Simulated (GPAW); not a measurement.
Crystal: HfB.

```
Hf B
1.0
     0.00000    2.31000    2.31000
     2.31000    0.00000    2.31000
     2.31000    2.31000    0.00000
Hf B
1 1
Direct
  0.50000 0.50000 0.50000
  0.00000 0.00000 0.00000
```

* Program: GPAW 26.7.0
* Task: relaxation of cell and atoms
* Functional: revPBE
* Potentials or basis: the program's PAW data sets (release 1.2.1) made for this functional
* Cutoff: 800 eV
* Basis: pw
* k mesh: 10 × 10 × 10
* Occupations: fermi-dirac, width 0.05 eV
* Spin: no spin polarisation

At the start: pressure 35.0 GPa; volume 12.33 Å³/atom.

Where does the relaxation end?

Over 4 steps the energy falls by 201.7 meV/atom and the volume is 14.40 Å³/atom (+16.8 %); space group Fm-3m (No. 225, to 0.05 Å).

Step by step:
| step | energy change (eV) | largest force (eV/Å) | pressure (GPa) | volume (Å³) |
| --- | --- | --- | --- | --- |
| 1 | 0.0000 | 0.0000 | 34.99 | 24.65 |
| 2 | -0.2473 | 0.0000 | 19.78 | 26.12 |
| 3 | -0.4007 | 0.0000 | 2.19 | 28.46 |
| 4 | -0.4035 | 0.0000 | 0.18 | 28.80 |

Final structure:
```
CELL_PARAMETERS angstrom
0.00000 2.43295 2.43295
2.43295 0.00000 2.43295
2.43295 2.43295 0.00000
ATOMIC_POSITIONS crystal
Hf 0.50000 0.50000 0.50000
B 0.00000 0.00000 0.00000
```

Caveat: the real-space grid changes only in steps as the cell moves; the volume moved by over 15 % at a fixed basis, so the end points are rough.

Time and hardware: the revPBE cell relaxation behind this (2 atoms in its input) took 77 s (wall time) on one thread of Arm Neoverse V2. The host was shared with other jobs.
